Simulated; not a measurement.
# TiAl2: debugging inputs, part 3 of 3

This session on TiAl2 sets out to alter the input in ways that users do by mistake, and trace each outcome to its cause.

DFT PBEsol, scalar-relativistic, plane waves, PAW. Earlier steps stand in the parts before.

The input of step 2, to which the differences refer:

```yaml
crystal:
  lattice:
    - [1.97955, -6.0472, 0.0]
    - [1.97955, 6.0472, 0.0]
    - [0.0, 0.0, 4.0315]
  atoms:
    - { symbol: Ti, position: [0.649, 0.351, 0.0] }
    - { symbol: Ti, position: [0.351, 0.649, 0.0] }
    - { symbol: Al, position: [0.0, 0.0, 0.0] }
    - { symbol: Al, position: [0.824, 0.176, 0.5] }
    - { symbol: Al, position: [0.176, 0.824, 0.5] }
    - { symbol: Al, position: [0.5, 0.5, 0.5] }
basis:
  ecutwfc: 420
kpoints:
  mp_grid: { grid: [10, 10, 10] }
hamiltonian:
  xc: pbesol
scf:
  occupations: { method: gaussian, width: 0.1 }
output:
  forces: true
  stress: true
  eigenvalues: true
  populations: true
```

### Step 5. Trial 2: the input is changed

input.yaml: that of step 2 with these lines changed.

```diff
@@ -20,2 +20,5 @@
   occupations: { method: gaussian, width: 0.1 }
+  max_iter: 2
+  convergence: { accept_max_iter: true }
+  initial_density: { chi_scale: 0, normalization: atom }
 output:
@@ -24,2 +27 @@
   eigenvalues: true
-  populations: true
```

Started as:

```console
$ dft run input.yaml --threads 1 --pin off --max-ram 2560MiB --backend cpu --events-out ev --progress --plain --runs-dir out
```

Standard output:

```text
Warning: output.stress: scf.convergence.accept_max_iter lets an SCF close with its threshold on dr2 unmet. What such a close leaves in the stress no threshold then bounds, and a free energy that looks settled does not show it. To mend it, remove scf.convergence.accept_max_iter
settings of this run that can trade accuracy for cost: scf.convergence.accept_max_iter: true. Do not mix this run's numbers with those of runs without the same settings; the input reference describes each key
Warning: RAYON_NUM_THREADS=1 ignored (pool sized by the plan → 1); use --threads N
Engine: dft, x86_64-unknown-linux-gnu
Pseudopotentials: kind: paw
Pseudopotential: Ti, paw, valence charge 12, recommended cutoff 420 eV (normal), Ti.paw
Pseudopotential: Al, paw, valence charge 3, recommended cutoff 420 eV (normal), Al.paw
Functional definition: PBEsol
  exchange = pbesol_x
  correlation = pbesol_c
Crystal: 6 atoms, lattice volume = 96.520 Å³
Basis set: ecut = 420 eV, 1899 PW (Γ), exchange–correlation on 90×90×54 points (8 copies of the dense FFT grid, shifted against one another)
Bands: 24, of which v1, the nominal top of the filled ones, is band 18 counted from 1 (17 counted from 0)
Symmetry: 8 space group operations
Space group: Cmmm (ITA 65), of the structure as read, at distance tolerance 4.6e-5 Å
k-points: 186 of 1000
Non-local potential: Ti, projectors of the file, l = 0: 3, l = 1: 2, l = 2: 3, l = 3: 1
Non-local potential: Al, projectors of the file, l = 0: 2, l = 1: 2, l = 2: 1
PAW form: soft (Blöchl's): semilocal exchange-correlation on the pseudo side does not see the compensation charge
PAW frozen core: Ti, regenerated for the run's functional, and the local potential with it (the file was generated under x = pbe(κ = 0.804, μ = 0.2195149727645171), c = pbe(β = 0.06672455060314922))
PAW frozen core: Al, regenerated for the run's functional, and the local potential with it (the file was generated under x = pbe(κ = 0.804, μ = 0.2195149727645171), c = pbe(β = 0.06672455060314922))
PAW one-centre angular grid: Ti, 590 points (default); XC on 64 Gauss nodes
PAW one-centre angular grid: Al, 110 points (default); XC on 64 Gauss nodes
Initial density: superposition of atomic densities (neutral atoms: chi_scale 0, normalization atom)
Initial wavefunctions: pseudopotential atomic-orbital guess
Functional: x = pbesol(κ = 0.804, μ = 0.12345679012345678), c = pbesol(β = 0.046)
SCF iter   1: F=—  HF=-7049.087336 eV  |F-HF|=—  |Δ(HF+E_count)|=         —  Δρ=3.60e-2  dr2=1.40e0  ethr=3.10e-3  ⟨swp⟩=4.2  Hψ=44732  notcnv=0
preconditioner: auto → Kerker (q_TF=auto, 2.315 Å⁻¹)  [metal: Δε(μ)=0.003 eV  Ē_g=4.834 eV  σ=0.100 eV  W_gap=0.02  n_scr=26 (ndim 8)  ℏωp=16.9 eV  f_vac=0.000  D(μ)=2.19/eV (n_scr^D=12)]
SCF iter   2: F=-7048.364086 eV  HF=-7048.720128 eV  |F-HF|=3.56e-1  |Δ(HF+E_count)|=   3.67e-1  Δρ=1.96e-2  dr2=5.34e-1  ethr=3.10e-3  ⟨swp⟩=4.1  Hψ=28141  notcnv=0
stopped at the declared iteration budget: scf.max_iter = 2 spent with dr2 = 5.3e-1 eV against the standard gate 1.0e-7 eV (scf.convergence.accept_max_iter; the run is reported unconverged — every observable carries the unconverged density's error)
SCF 1 stopped at its iteration budget after 2 iterations (unconverged): F = -7048.364086 eV  dr2 = 5.34e-1
SCF stopped at the declared iteration budget after 2 iterations (unconverged)
Free energy (F): -7048.364086 eV
Harris-Foulkes:  -7048.720128 eV  (|F-HF|=3.56e-1)
Internal energy: -7048.352322 eV  (E = F + TS)
E sigma→0 (E₀):  -7048.358204 eV
Entropy (-TS):   -0.011764 eV (-1.961 meV/atom)
Fermi energy:    9.993762 eV
--- Per-component energies (eV) ---
  E_band       = -325.067075
  E_kinetic    = 639.105778
  E_local      = -2328.404685  (includes V_loc(G=0)·N_el)
  E_nonlocal   = 60.660870
  E_hartree    = 1012.078684
  E_xc         = -352.737600
  E_vxc        = -361.945001  (∫ρ·V_xc dr)
  E_paw        = -3864.664967  (= ΣΔE_a)
  E_vpaw       = -356.897053  (= ΣTr[D̂ρ^β])
  E_aug_tail   = 0.000225  (compensation charges beyond the density's cutoff)
  E_ewald      = -2214.745952
  E_core_change = 0.355325  (= ΣΔE_core)
  E_smearing   = -0.011764  (= −TS)
  E_closure    = -0.000000  (closes the sum)
  Σ components = -7048.364086   (vs F -7048.364086, Δ=0.00e0)
--- Forces (eV/Å), atoms counted from 1 ---
  atom   1  Ti    -0.00000000    -0.84782541     0.00000000
  atom   2  Ti     0.00000000     0.84782541     0.00000000
  atom   3  Al    -0.00000000    -0.00000000     0.00000000
  atom   4  Al     0.00000000    -0.05819614     0.00000000
  atom   5  Al    -0.00000000     0.05819614     0.00000000
  atom   6  Al    -0.00000000     0.00000000     0.00000000
  max |Σ_I F_I| component: 1.73e-18 eV/Å
--- Stress (GPa, compression-positive) ---
       -3.231133      -0.000000       0.000000
       -0.000000      -1.861454      -0.000000
        0.000000      -0.000000      -4.401414
  P = ⅓ Tr σ = -3.1647 GPa (-31.647 kbar)
--- Band table (eV; the first three rows and the last of 186) ---
  k-point 0: bands = ["-46.3195", "-46.3016", "-22.8132", "-22.7980", "-22.7758", "-22.7722", "-22.7164", "-22.6850", "0.2073", "4.1060", "4.3023", "7.7380", "8.1609", "8.3274", "8.3849", "9.2602", "9.3054", "9.4394", "10.5087", "10.7510", "10.9279", "10.9938", "11.4607", "12.9601"]
  k-point 1: bands = ["-46.3194", "-46.3015", "-22.8130", "-22.7997", "-22.7772", "-22.7721", "-22.7163", "-22.6849", "0.3019", "4.1450", "4.3930", "6.9618", "8.3237", "8.3928", "8.4292", "9.2109", "9.3528", "9.6434", "10.2715", "10.6309", "10.7958", "11.4431", "11.4976", "13.0691"]
  k-point 2: bands = ["-46.3192", "-46.3014", "-22.8124", "-22.8042", "-22.7808", "-22.7718", "-22.7161", "-22.6847", "0.5825", "4.2400", "4.6602", "5.8654", "8.2235", "8.2283", "8.5585", "9.1132", "9.3275", "10.1314", "10.1581", "10.4281", "10.4859", "11.5738", "12.1904", "12.5848"]
  k-point 185: bands = ["-46.3172", "-46.3026", "-22.8122", "-22.7938", "-22.7832", "-22.7733", "-22.7130", "-22.7123", "2.7848", "3.1189", "3.3836", "5.1687", "7.9715", "8.1485", "8.1595", "9.0494", "10.0952", "10.4222", "10.7272", "11.1976", "11.3548", "11.6467", "12.0311", "12.4308"]
settings of this run that can trade accuracy for cost: scf.convergence.accept_max_iter: true. Do not mix this run's numbers with those of runs without the same settings; the input reference describes each key
```

Run time: 16 s. Hardware: 1 thread of Intel Xeon 6975P-C (Granite Rapids), shared host; peak memory 0.7 GiB.

**Diagnosis.** The run ended without meeting its threshold. The fault is an unconverged density accepted at the iteration limit. The numbers come from a density that isn't self-consistent. Remedy: a higher limit and no acceptance.

### Step 6. Trial 3: an altered input

input.yaml: that of step 2 with these lines changed.

```diff
@@ -13,3 +13,3 @@
 basis:
-  ecutwfc: 420
+  ecutwfc: 130
 kpoints:
@@ -20,2 +20,3 @@
   occupations: { method: gaussian, width: 0.1 }
+  max_iter: 83
 output:
@@ -24,2 +25 @@
   eigenvalues: true
-  populations: true
```

Started as:

```console
$ dft run input.yaml --threads 1 --pin off --max-ram 2560MiB --backend cpu --events-out ev --progress --plain --runs-dir out
```

Standard output (excerpt; [...] marks lines left out):

```text
Warning: basis.ecutwfc = 130 eV is below the records' recommended 420 eV, and the density's cutoff is lower with it unless basis.ecutrho_ratio is high enough to keep the records' density cutoff: compare with a run at a higher cutoff
Warning: RAYON_NUM_THREADS=1 ignored (pool sized by the plan → 1); use --threads N
[...]
Pseudopotentials: kind: paw
Pseudopotential: Ti, paw, valence charge 12, recommended cutoff 420 eV (normal), Ti.paw
Pseudopotential: Al, paw, valence charge 3, recommended cutoff 420 eV (normal), Al.paw
Functional definition: PBEsol
[...]
  atom   1  Ti    -0.00000000    -3.47581092     0.00000000
  atom   2  Ti     0.00000000     3.47581092     0.00000000
  atom   3  Al    -0.00000000     0.00000000     0.00000000
  atom   4  Al     0.00000000    -0.22135485     0.00000000
  atom   5  Al    -0.00000000     0.22135485     0.00000000
  atom   6  Al    -0.00000000     0.00000000     0.00000000
[...]
--- Stress (GPa, compression-positive) ---
        2.310282       0.000000       0.000000
        0.000000      14.178162      -0.000000
        0.000000      -0.000000      -1.039246
  P = ⅓ Tr σ = 5.1497 GPa (51.497 kbar)
--- Band table (eV; the first three rows and the last of 186) ---
[... band rows left out ...]
[...]
```

It took 3.9 s on 1 thread of Intel Xeon 6975P-C (Granite Rapids), shared host; peak memory 0.42 GiB.

**Diagnosis.** The run finishes without an error. The fault is a cutoff far under the potentials' need. The plane waves can't represent the pseudo-wavefunctions. It gives an energy at zero smearing 13.99 eV per atom above the sound run's, a pressure of 5.1 GPa against -2.8 and a largest force of 3.48 eV/Å against 0.86. The cure is the recommended cutoff.

### Step 7. Outcome

What follows sums up all 3 parts.

| quantity | value |
| --- | --- |
| trial 1 | a relaxation cut at too few steps: not converged |
| trial 2 | an unconverged density accepted at the iteration limit: not converged |
| trial 3 | a cutoff far under the potentials' need: converged, wrong result |

In words: The listed cell is far from this method's equilibrium (-2.8 GPa, forces up to 0.86 eV/Å), so its values are not those of the relaxed crystal. Of the 3 altered inputs in this session: 2 not converged or ended by an error and 1 finished with a wrong result. Those that finish are the dangerous kind: their numbers look like results, and only the log's warnings or a comparison with a sound run give them away. 
